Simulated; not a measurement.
# GaPH2 (singlet): one geometry, many settings at a displaced geometry (v2)

Aim: run GaPH2 (singlet) at one geometry under a spread of methods and options, and see what each costs and gives.

The runs use an electronic-structure code, Gaussian basis; the settings change from run to run.

26 further runs of the same task are left out: 10 for a known fault of the program, 5 that didn't finish, 11 set aside as unsound or not needed.

## (1) The system

The geometry is a PBE0/def2-TZVP stationary point (not a proven minimum) with its atoms shifted at random (size 0.100 Å). No spin-orbit coupling is included. The filled d shell of Ga may be among the frozen orbitals whatever the setting's name suggests; the logs give the count.

4 atoms, charge 0, spin multiplicity 1.

Atoms are counted from 1 here; the program's logs count them from 0.

Bond lengths: P1–Ga2 2.201 Å, Ga2–H3 1.600 Å, Ga2–H4 1.494 Å. Angles: P1–Ga2–H3 118.1°, P1–Ga2–H4 119.6°, H3–Ga2–H4 120.5°.

Coordinates:

```xyz
4
charge 0, multiplicity 1
P     0.1128   -0.0047    1.5475
Ga   -0.0520    0.0037   -0.6468
H     0.0246   -1.3993   -1.4131
H     0.1077    1.2866   -1.3949
```

## (2) BCCD on RHF/cc-pVDZ

File in.yaml:

```yaml
crystal:
  periodic: [false, false, false]
  atoms:
    - {symbol: P, position_ang: [0.112836, -0.004670, 1.547459]}
    - {symbol: Ga, position_ang: [-0.052038, 0.003704, -0.646849]}
    - {symbol: H, position_ang: [0.024582, -1.399273, -1.413131]}
    - {symbol: H, position_ang: [0.107691, 1.286564, -1.394917]}
basis:
  gaussian: {orbitals: cc-pVDZ}
magnetization: {spin_polarized: false}
correlation: {method: bccd, electrons: valence}
output: {forces: true}
```

Command:

```console
> dft run in.yaml --threads 1 --pin off --events-out ev --progress --plain --max-ram 2393MiB
```

Log:

```text
Functional definition: HF
  name "HF"
  cite "Fock, Z. Phys. 61, 126 (1930) doi:10.1007/BF01340294"
  parent pbe
  exchange = exact_x
  correlation = 0
600 factors; integrals over basis functions are off by at most 7.8e-4 eV
mean field evaluation 1: about -61633.8594 eV, gradient 9.1e0 eV
mean field evaluation 2: about -61633.8653 eV, gradient 9.1e0 eV
mean field evaluation 4: about -61634.5243 eV, gradient 8.1e-1 eV
mean field evaluation 8: about -61634.5304 eV, gradient 1.0e-3 eV
mean field evaluation 16: about -61634.0250 eV, gradient 2.9e0 eV
mean field evaluation 32: about -61633.5282 eV, gradient 8.4e-1 eV
mean field -61634.53037805 eV, -2265.0272140083 hartree, gradient 1.8e-6 eV, S^2 0.000000; 5 other end points of the search recorded, 0 dependent functions left out; unrestricted orbitals would lower it
mean field evaluation 64: about -61635.4305 eV, gradient 1.2e0 eV
determinant -61634.53037805 eV, -2265.0272140083 hartree, with singles and doubles -61640.45862174 eV, -2265.2450729453 hartree
determinant -61633.53486862 eV, -2264.9906297113 hartree, with singles and doubles -61639.39514405 eV, -2265.2059908613 hartree
14 core orbitals not correlated: weight in the atoms' cores, before any rotation towards them, 1.000 or more for the frozen orbitals, at most 0.000 for the correlated occupied ones
reference -61634.53037805 eV, -2265.0272140083 hartree; 10, 10 occupied and 31, 31 virtual orbitals, 600 factors
second order -4.81742341 eV of doubles, -0.00000000 eV of singles
cycle   1  -5.91287365 eV  change    1.5e-2 eV  update   6.8e-3
cycle   2  -5.91240881 eV  change    4.6e-4 eV  update   2.6e-3
cycle   3  -5.91013728 eV  change    2.3e-3 eV  update   1.9e-3
cycle   4  -5.91080570 eV  change   -6.7e-4 eV  update   1.3e-3
cycle   5  -5.91190681 eV  change   -1.1e-3 eV  update   6.9e-4
cycle   6  -5.91249171 eV  change   -5.8e-4 eV  update   3.1e-4
cycle   7  -5.91270835 eV  change   -2.2e-4 eV  update   1.5e-4
cycle   8  -5.91275266 eV  change   -4.4e-5 eV  update   8.3e-5
cycle   9  -5.91275663 eV  change   -4.0e-6 eV  update   4.0e-5
cycle  10  -5.91275077 eV  change    5.9e-6 eV  update   1.2e-5
cycle  11  -5.91275107 eV  change   -3.0e-7 eV  update   4.2e-6
cycle  12  -5.91275182 eV  change   -7.5e-7 eV  update   2.5e-6
cycle  13  -5.91275248 eV  change   -6.6e-7 eV  update   2.0e-6
cycle  14  -5.91275156 eV  change    9.2e-7 eV  update   1.8e-6
cycle  15  -5.91275207 eV  change   -5.1e-7 eV  update   1.5e-6
cycle  16  -5.91275211 eV  change   -4.5e-8 eV  update   1.0e-6
cycle  17  -5.91275206 eV  change    5.7e-8 eV  update   7.0e-7
cycle  18  -5.91275221 eV  change   -1.6e-7 eV  update   5.3e-7
cycle  19  -5.91275205 eV  change    1.6e-7 eV  update   3.6e-7
the calculation of the forces begins
Total energy: -61640.44313011 eV, -2265.2445036385 hartree
Atom 0 at     0.112836    -0.004670     1.547459 Å, force    -0.065211    -0.027319     0.833479 eV/Å
Atom 1 at    -0.052038     0.003704    -0.646849 Å, force     0.330134    -1.354349    -0.459046 eV/Å
Atom 2 at     0.024582    -1.399273    -1.413131 Å, force    -0.198357     0.273677     0.227560 eV/Å
Atom 3 at     0.107691     1.286564    -1.394917 Å, force    -0.066565     1.107992    -0.601992 eV/Å
Dipole moment:    -0.063025     0.037132    -0.004037 e Å
```

Run time: 4.6 s. Hardware: 1 thread of Arm Neoverse V2, shared host.

From the report: correlation -5.9128 eV; largest double amplitude 0.14.

## (3) CCSDT/STO-3G

Changes to in.yaml since step 2:

```diff
@@ -8,5 +8,6 @@
 basis:
-  gaussian: {orbitals: cc-pVDZ}
+  gaussian: {orbitals: STO-3G}
 magnetization: {spin_polarized: false}
-correlation: {method: bccd, electrons: valence}
-output: {forces: true}
+hamiltonian: {xc: {name: B3LYP}}
+correlation: {method: ccsdt, electrons: outside_noble_gas}
+accuracy: high
```

The command is unchanged.

Log:

```text
Functional definition: B3LYP
  name "B3LYP"
  cite "Stephens, Devlin, Chabalowski & Frisch, J. Phys. Chem. 98, 11623 (1994) doi:10.1021/j100096a001"
  cite "Becke, Phys. Rev. A 38, 3098 (1988) doi:10.1103/PhysRevA.38.3098"
  cite "Lee, Yang & Parr, Phys. Rev. B 37, 785 (1988) doi:10.1103/PhysRevB.37.785"
  cite "Vosko, Wilk & Nusair, Can. J. Phys. 58, 1200 (1980) doi:10.1139/p80-159"
  parameter a0 = 0.2
  parameter ax = 0.72
  parameter ac = 0.81
  exchange = (1 - a0 - ax)*slater_x + ax*b88_x + a0*exact_x
  correlation = (1 - ac)*vwn_rpa_c + ac*lyp_c
428 factors; integrals over basis functions are off by at most 2.1e-8 eV
mean field evaluation 1: about -60131.4963 eV, gradient 5.3e2 eV
mean field evaluation 2: about -60131.3664 eV, gradient 5.3e2 eV
mean field evaluation 4: about -60145.8848 eV, gradient 3.9e2 eV
mean field evaluation 8: about -60964.2050 eV, gradient 5.1e1 eV
mean field evaluation 16: about -60976.6747 eV, gradient 4.9e0 eV
mean field evaluation 32: about -60730.3616 eV, gradient 2.7e2 eV
mean field evaluation 64: about -60800.7023 eV, gradient 1.6e2 eV
mean field evaluation 96: about -60960.0591 eV, gradient 7.9e1 eV
mean field -60977.12514376 eV, -2240.8680172533 hartree, gradient 5.7e-8 eV, S^2 0.000000; 1 other end points of the search recorded, 0 dependent functions left out; unrestricted orbitals would lower it
unrestricted determinant -60927.89017469 eV, -2239.0586655128 hartree, S^2 1.7518
19 core orbitals not correlated, not the lowest: weight in the atoms' cores, before any rotation towards them, 0.469 or more for the frozen orbitals, at most 0.246 for the correlated occupied ones
reference -60920.73296007 eV, -2238.7956427265 hartree; 5, 5 occupied and 5, 5 virtual orbitals, 428 factors
second order -2.23157729 eV of doubles, -0.10563502 eV of singles
cycle   1  -2.61988231 eV  change   -2.8e-1 eV  update   8.9e-2
cycle   2  -2.89461085 eV  change   -2.7e-1 eV  update   4.2e-2
cycle   3  -2.99510380 eV  change   -1.0e-1 eV  update   2.2e-2
cycle   4  -3.00562997 eV  change   -1.1e-2 eV  update   8.2e-3
cycle   5  -3.00284094 eV  change    2.8e-3 eV  update   4.2e-3
cycle   6  -3.00092486 eV  change    1.9e-3 eV  update   2.2e-3
cycle   7  -2.99928159 eV  change    1.6e-3 eV  update   1.5e-3
cycle   8  -3.00052438 eV  change   -1.2e-3 eV  update   1.1e-3
cycle   9  -3.00131391 eV  change   -7.9e-4 eV  update   7.6e-4
cycle  10  -3.00062442 eV  change    6.9e-4 eV  update   5.1e-4
cycle  11  -3.00066169 eV  change   -3.7e-5 eV  update   3.5e-4
cycle  12  -3.00052427 eV  change    1.4e-4 eV  update   2.8e-4
cycle  13  -3.00050999 eV  change    1.4e-5 eV  update   2.7e-4
cycle  14  -3.00054549 eV  change   -3.6e-5 eV  update   2.7e-4
cycle  15  -3.00051010 eV  change    3.5e-5 eV  update   2.7e-4
cycle  16  -3.00058252 eV  change   -7.2e-5 eV  update   2.5e-4
cycle  17  -3.00060266 eV  change   -2.0e-5 eV  update   2.5e-4
cycle  18  -3.00070359 eV  change   -1.0e-4 eV  update   2.4e-4
cycle  19  -3.00058633 eV  change    1.2e-4 eV  update   2.0e-4
cycle  20  -3.00043305 eV  change    1.5e-4 eV  update   1.4e-4
cycle  21  -3.00055895 eV  change   -1.3e-4 eV  update   5.4e-5
cycle  22  -3.00051816 eV  change    4.1e-5 eV  update   2.4e-5
cycle  23  -3.00050334 eV  change    1.5e-5 eV  update   1.5e-5
cycle  24  -3.00051079 eV  change   -7.5e-6 eV  update   7.2e-6
cycle  25  -3.00051368 eV  change   -2.9e-6 eV  update   2.8e-6
cycle  26  -3.00051445 eV  change   -7.6e-7 eV  update   1.1e-6
cycle  27  -3.00051406 eV  change    3.8e-7 eV  update   5.7e-7
cycle  28  -3.00051365 eV  change    4.1e-7 eV  update   4.2e-7
cycle  29  -3.00051358 eV  change    7.6e-8 eV  update   2.7e-7
cycle  30  -3.00051361 eV  change   -3.3e-8 eV  update   1.4e-7
cycle  31  -3.00051365 eV  change   -3.6e-8 eV  update   7.8e-8
cycle  32  -3.00051365 eV  change   -5.4e-9 eV  update   4.8e-8
cycle  33  -3.00051365 eV  change   -3.0e-9 eV  update   4.2e-8
cycle  34  -3.00051365 eV  change   4.0e-10 eV  update   4.0e-8
cycle  35  -3.00051367 eV  change   -1.4e-8 eV  update   3.9e-8
cycle  36  -3.00051367 eV  change   -1.0e-9 eV  update   3.8e-8
cycle  37  -3.00051367 eV  change   -2.5e-9 eV  update   3.8e-8
cycle  38  -3.00051367 eV  change  -7.8e-10 eV  update   3.8e-8
cycle  39  -3.00051368 eV  change   -5.7e-9 eV  update   3.8e-8
cycle  40  -3.00051368 eV  change   -5.1e-9 eV  update   3.7e-8
cycle  41  -3.00051368 eV  change    7.6e-9 eV  update   3.4e-8
cycle  42  -3.00051369 eV  change   -1.4e-8 eV  update   2.4e-8
cycle  43  -3.00051369 eV  change    2.5e-9 eV  update   1.0e-8
cycle  44  -3.00051368 eV  change    8.5e-9 eV  update   6.3e-9
cycle  45  -3.00051368 eV  change    2.9e-9 eV  update   4.2e-9
cycle  46  -3.00051368 eV  change  -3.5e-10 eV  update   2.4e-9
cycle  47  -3.00051368 eV  change   -1.5e-9 eV  update   1.1e-9
cycle  48  -3.00051368 eV  change  -7.5e-10 eV  update  6.6e-10
WARN: the method's energy lies above the unrestricted determinant's, so it is not that of the lowest state
Total energy: -60923.73347374 eV, -2238.9059095704 hartree
```

Wall time 3.6 s (1 thread of Arm Neoverse V2, shared host).

From the report: correlation -3.0005 eV; T1 0.012; largest double amplitude 0.26. The orbitals are Kohn-Sham ones, so correlation energy and T1 don't compare with those on Hartree-Fock orbitals. The report marks this result as in doubt.

## (4) MP2 on RHF/6-31G*

Changes to in.yaml since step 3:

```diff
@@ -8,6 +8,4 @@
 basis:
-  gaussian: {orbitals: STO-3G}
+  gaussian: {orbitals: "6-31G*", fitting: {mean_field: def2-universal-jkfit}}
 magnetization: {spin_polarized: false}
-hamiltonian: {xc: {name: B3LYP}}
-correlation: {method: ccsdt, electrons: outside_noble_gas}
-accuracy: high
+correlation: {method: mp2, electrons: valence}
```

The command is unchanged.

Log:

```text
Functional definition: HF
  name "HF"
  cite "Fock, Z. Phys. 61, 126 (1930) doi:10.1007/BF01340294"
  parent pbe
  exchange = exact_x
  correlation = 0
430 factors; integrals over basis functions are off by at most 9.1e-2 eV
mean field evaluation 1: about -61626.4886 eV, gradient 9.7e0 eV
mean field evaluation 2: about -61627.0683 eV, gradient 4.2e0 eV
mean field evaluation 4: about -61627.1656 eV, gradient 3.3e-1 eV
mean field evaluation 8: about -61626.6729 eV, gradient 2.8e0 eV
mean field evaluation 16: about -61627.1175 eV, gradient 3.4e0 eV
mean field -61627.16714232 eV, -2264.7566200860 hartree, gradient 7.5e-7 eV, S^2 0.000000; 4 other end points of the search recorded, 0 dependent functions left out; unrestricted orbitals would lower it
14 core orbitals not correlated: weight in the atoms' cores, before any rotation towards them, 1.000 or more for the frozen orbitals, at most 0.000 for the correlated occupied ones
reference -61627.16714232 eV, -2264.7566200860 hartree; 10, 10 occupied and 34, 34 virtual orbitals, 430 factors
second order -8.94137413 eV of doubles, -0.00000000 eV of singles
Total energy: -61636.10851644 eV, -2265.0852095245 hartree
```

It took 0.84 s on 1 thread of Arm Neoverse V2, shared host.

## (5) CCSD(T)/6-31G

Changes to in.yaml since step 4:

```diff
@@ -8,4 +8,7 @@
 basis:
-  gaussian: {orbitals: "6-31G*", fitting: {mean_field: def2-universal-jkfit}}
+  gaussian: {orbitals: 6-31G}
 magnetization: {spin_polarized: false}
-correlation: {method: mp2, electrons: valence}
+hamiltonian: {xc: {name: PBE}}
+correlation: {method: ccsd_t, electrons: outside_noble_gas}
+scf: {lower_state_search: full}
+output: {forces: true}
```

Launched as before.

Log:

```text
Functional definition: PBE
  name "PBE"
  cite "Perdew, Burke & Ernzerhof, Phys. Rev. Lett. 77, 3865 (1996) doi:10.1103/PhysRevLett.77.3865"
  parent pbe
  parameter kappa = 0.804
  parameter beta = 0.06672455060314922
  exchange = pbe_x(kappa = kappa, mu = beta*pi^2/3)
  correlation = pbe_c(beta = beta)
455 factors; integrals over basis functions are off by at most 5.7e-4 eV
mean field evaluation 1: about -61672.7728 eV, gradient 2.2e1 eV
mean field evaluation 2: about -61672.7703 eV, gradient 2.2e1 eV
mean field evaluation 4: about -61671.9980 eV, gradient 5.0e0 eV
mean field evaluation 8: about -61672.9576 eV, gradient 2.6e0 eV
mean field evaluation 16: about -61673.6169 eV, gradient 1.7e-6 eV
mean field -61673.61694950 eV, -2266.4636190150 hartree, gradient 1.7e-6 eV, S^2 0.000000; 1 other end points of the search recorded, 0 dependent functions left out; unrestricted orbitals would lower it
mean field evaluation 32: about -61625.5074 eV, gradient 1.9e0 eV
unrestricted determinant -61626.01421972 eV, -2264.7142509621 hartree, S^2 0.9542
19 core orbitals not correlated: weight in the atoms' cores, before any rotation towards them, 0.989 or more for the frozen orbitals, at most 0.004 for the correlated occupied ones
reference -61624.26600001 eV, -2264.6500050728 hartree; 5, 5 occupied and 22, 22 virtual orbitals, 455 factors
second order -2.59697086 eV of doubles, -0.50548911 eV of singles
cycle   1  -3.19338259 eV  change   -1.0e-1 eV  update   9.0e-2
cycle   2  -3.37473882 eV  change   -1.8e-1 eV  update   4.2e-2
cycle   3  -3.47109070 eV  change   -9.6e-2 eV  update   1.7e-2
cycle   4  -3.48223433 eV  change   -1.1e-2 eV  update   8.7e-3
cycle   5  -3.48352814 eV  change   -1.3e-3 eV  update   5.9e-3
cycle   6  -3.48556294 eV  change   -2.0e-3 eV  update   3.4e-3
cycle   7  -3.48619567 eV  change   -6.3e-4 eV  update   1.9e-3
cycle   8  -3.48646899 eV  change   -2.7e-4 eV  update   1.1e-3
cycle   9  -3.48655701 eV  change   -8.8e-5 eV  update   3.9e-4
cycle  10  -3.48652886 eV  change    2.8e-5 eV  update   1.4e-4
cycle  11  -3.48654458 eV  change   -1.6e-5 eV  update   6.8e-5
cycle  12  -3.48653519 eV  change    9.4e-6 eV  update   3.0e-5
cycle  13  -3.48653829 eV  change   -3.1e-6 eV  update   1.5e-5
cycle  14  -3.48653070 eV  change    7.6e-6 eV  update   1.1e-5
cycle  15  -3.48653063 eV  change    6.4e-8 eV  update   9.3e-6
cycle  16  -3.48652895 eV  change    1.7e-6 eV  update   7.7e-6
cycle  17  -3.48653248 eV  change   -3.5e-6 eV  update   6.1e-6
cycle  18  -3.48653318 eV  change   -7.1e-7 eV  update   4.5e-6
cycle  19  -3.48653173 eV  change    1.5e-6 eV  update   2.6e-6
perturbative correction -0.10469679 eV, -0.0038475362 hartree
the calculation of the forces begins
Total energy: -61627.85722853 eV, -2264.7819802867 hartree
Atom 0 at     0.112836    -0.004670     1.547459 Å, force     0.014302    -0.037229     1.600840 eV/Å
Atom 1 at    -0.052038     0.003704    -0.646849 Å, force     0.123767    -1.316453    -0.824443 eV/Å
Atom 2 at     0.024582    -1.399273    -1.413131 Å, force    -0.149548    -0.172505     0.030448 eV/Å
Atom 3 at     0.107691     1.286564    -1.394917 Å, force     0.011479     1.526187    -0.806846 eV/Å
Dipole moment:    -0.059755     0.036502    -0.116854 e Å
```

It took 3.2 s on 1 thread of Arm Neoverse V2, shared host.

From the report: correlation -3.5912 eV; T1 0.040; largest double amplitude 0.13. The orbitals are Kohn-Sham ones, so correlation energy and T1 don't compare with those on Hartree-Fock orbitals.

## (6) CCSDT(Q) on RHF/def2-SVP

Changes to in.yaml since step 5:

```diff
@@ -8,7 +8,5 @@
 basis:
-  gaussian: {orbitals: 6-31G}
+  gaussian: {orbitals: def2-SVP}
 magnetization: {spin_polarized: false}
-hamiltonian: {xc: {name: PBE}}
-correlation: {method: ccsd_t, electrons: outside_noble_gas}
-scf: {lower_state_search: full}
-output: {forces: true}
+correlation: {method: ccsdt_q, electrons: outside_noble_gas}
+scf: {lower_state_search: light}
```

Launched as before.

Log:

```text
Functional definition: HF
  name "HF"
  cite "Fock, Z. Phys. 61, 126 (1930) doi:10.1007/BF01340294"
  parent pbe
  exchange = exact_x
  correlation = 0
983 factors; integrals over basis functions are off by at most 2.4e-7 eV
mean field evaluation 1: about -61625.0224 eV, gradient 1.0e1 eV
mean field evaluation 2: about -61625.0244 eV, gradient 1.0e1 eV
mean field evaluation 4: about -61625.6544 eV, gradient 2.2e0 eV
mean field evaluation 8: about -61625.6729 eV, gradient 1.4e-4 eV
mean field evaluation 16: about -61625.6704 eV, gradient 8.8e-2 eV
mean field evaluation 32: about -61625.6721 eV, gradient 9.0e-2 eV
mean field evaluation 64: about -61624.6791 eV, gradient 4.4e-2 eV
mean field -61625.67288412 eV, -2264.7017071099 hartree, gradient 2.1e-6 eV, S^2 0.000000; 5 other end points of the search recorded, 0 dependent functions left out; unrestricted orbitals would lower it
determinant -61625.67288412 eV, -2264.7017071099 hartree, with singles and doubles -61630.93853741 eV, -2264.8952162992 hartree
determinant -61624.68140497 eV, -2264.6652709233 hartree, with singles and doubles -61629.89881131 eV, -2264.8570070698 hartree
19 core orbitals not correlated: weight in the atoms' cores, before any rotation towards them, 0.998 or more for the frozen orbitals, at most 0.002 for the correlated occupied ones
reference -61625.67288412 eV, -2264.7017071099 hartree; 5, 5 occupied and 36, 36 virtual orbitals, 983 factors
second order -4.17963330 eV of doubles, -0.00000000 eV of singles
cycle   1  -4.89444236 eV  change   -7.1e-1 eV  update   8.9e-2
cycle   2  -5.30888340 eV  change   -4.1e-1 eV  update   4.5e-2
cycle   3  -5.44152362 eV  change   -1.3e-1 eV  update   3.1e-2
cycle   4  -5.45243725 eV  change   -1.1e-2 eV  update   1.7e-2
cycle   5  -5.46056473 eV  change   -8.1e-3 eV  update   1.2e-2
cycle   6  -5.47318699 eV  change   -1.3e-2 eV  update   8.1e-3
cycle   7  -5.47699600 eV  change   -3.8e-3 eV  update   5.6e-3
cycle   8  -5.47994686 eV  change   -3.0e-3 eV  update   4.2e-3
cycle   9  -5.48591117 eV  change   -6.0e-3 eV  update   3.1e-3
cycle  10  -5.48331753 eV  change    2.6e-3 eV  update   1.9e-3
cycle  11  -5.48428368 eV  change   -9.7e-4 eV  update   1.1e-3
cycle  12  -5.48487086 eV  change   -5.9e-4 eV  update   5.3e-4
cycle  13  -5.48518125 eV  change   -3.1e-4 eV  update   3.0e-4
cycle  14  -5.48548037 eV  change   -3.0e-4 eV  update   1.5e-4
cycle  15  -5.48549311 eV  change   -1.3e-5 eV  update   7.8e-5
cycle  16  -5.48542919 eV  change    6.4e-5 eV  update   4.9e-5
cycle  17  -5.48541920 eV  change    1.0e-5 eV  update   3.3e-5
cycle  18  -5.48542269 eV  change   -3.5e-6 eV  update   2.1e-5
cycle  19  -5.48543856 eV  change   -1.6e-5 eV  update   1.5e-5
cycle  20  -5.48544761 eV  change   -9.1e-6 eV  update   1.0e-5
cycle  21  -5.48544531 eV  change    2.3e-6 eV  update   7.8e-6
cycle  22  -5.48543982 eV  change    5.5e-6 eV  update   6.2e-6
cycle  23  -5.48543734 eV  change    2.5e-6 eV  update   5.2e-6
cycle  24  -5.48543815 eV  change   -8.1e-7 eV  update   4.3e-6
cycle  25  -5.48544205 eV  change   -3.9e-6 eV  update   3.6e-6
cycle  26  -5.48544640 eV  change   -4.4e-6 eV  update   2.9e-6
cycle  27  -5.48544716 eV  change   -7.7e-7 eV  update   2.4e-6
cycle  28  -5.48544734 eV  change   -1.8e-7 eV  update   2.0e-6
cycle  29  -5.48544720 eV  change    1.4e-7 eV  update   1.7e-6
cycle  30  -5.48544752 eV  change   -3.3e-7 eV  update   1.3e-6
cycle  31  -5.48544740 eV  change    1.3e-7 eV  update   9.4e-7
cycle  32  -5.48544711 eV  change    2.9e-7 eV  update   7.1e-7
cycle  33  -5.48544637 eV  change    7.3e-7 eV  update   5.4e-7
cycle  34  -5.48544582 eV  change    5.6e-7 eV  update   3.3e-7
perturbative correction -0.01694055 eV, -0.0006225539 hartree
Total energy: -61631.17527049 eV, -2264.9039160794 hartree
```

Run time: 18 s. Hardware: 1 thread of Arm Neoverse V2, shared host; peak memory 0.25 GiB.

From the report: correlation -5.5024 eV; T1 0.027; largest double amplitude 0.23.

## (7) CASSCF(4,9)/6-31G

Changes to in.yaml since step 6:

```diff
@@ -8,5 +8,3 @@
 basis:
-  gaussian: {orbitals: def2-SVP}
-magnetization: {spin_polarized: false}
-correlation: {method: ccsdt_q, electrons: outside_noble_gas}
-scf: {lower_state_search: light}
+  gaussian: {orbitals: 6-31G}
+correlation: {active_space: {window: {electrons: 4, orbitals: 9}}}
```

Launched as before.

Log:

```text
Functional definition: HF
  name "HF"
  cite "Fock, Z. Phys. 61, 126 (1930) doi:10.1007/BF01340294"
  parent pbe
  exchange = exact_x
  correlation = 0
455 factors; integrals over basis functions are off by at most 5.7e-4 eV
mean field evaluation 1: about -61624.6724 eV, gradient 9.6e0 eV
mean field evaluation 2: about -61624.7099 eV, gradient 9.7e0 eV
mean field evaluation 4: about -61625.3097 eV, gradient 2.0e0 eV
mean field evaluation 8: about -61625.3270 eV, gradient 1.8e-3 eV
mean field evaluation 16: about -61624.8212 eV, gradient 2.6e0 eV
mean field evaluation 32: about -61625.3260 eV, gradient 8.8e-2 eV
mean field -61625.32697046 eV, -2264.6889950175 hartree, gradient 8.6e-6 eV, S^2 0.000000; 4 other end points of the search recorded, 0 dependent functions left out
reference -61625.32697046 eV, -2264.6889950175 hartree; 24, 24 occupied and 22, 22 virtual orbitals, 455 factors
state -61626.37902873 eV, -2264.7276574459 hartree
Total energy: -61626.37902873 eV, -2264.7276574459 hartree
```

Run time: 9 s. Hardware: 1 thread of Arm Neoverse V2, shared host.

From the report: 1,296 determinants; active occupations 1.97, 1.96, 0.03, 0.02, 0.00, 0.00, 0.00, 0.00, 0.00.

(Part 1 of 2 ends here.)
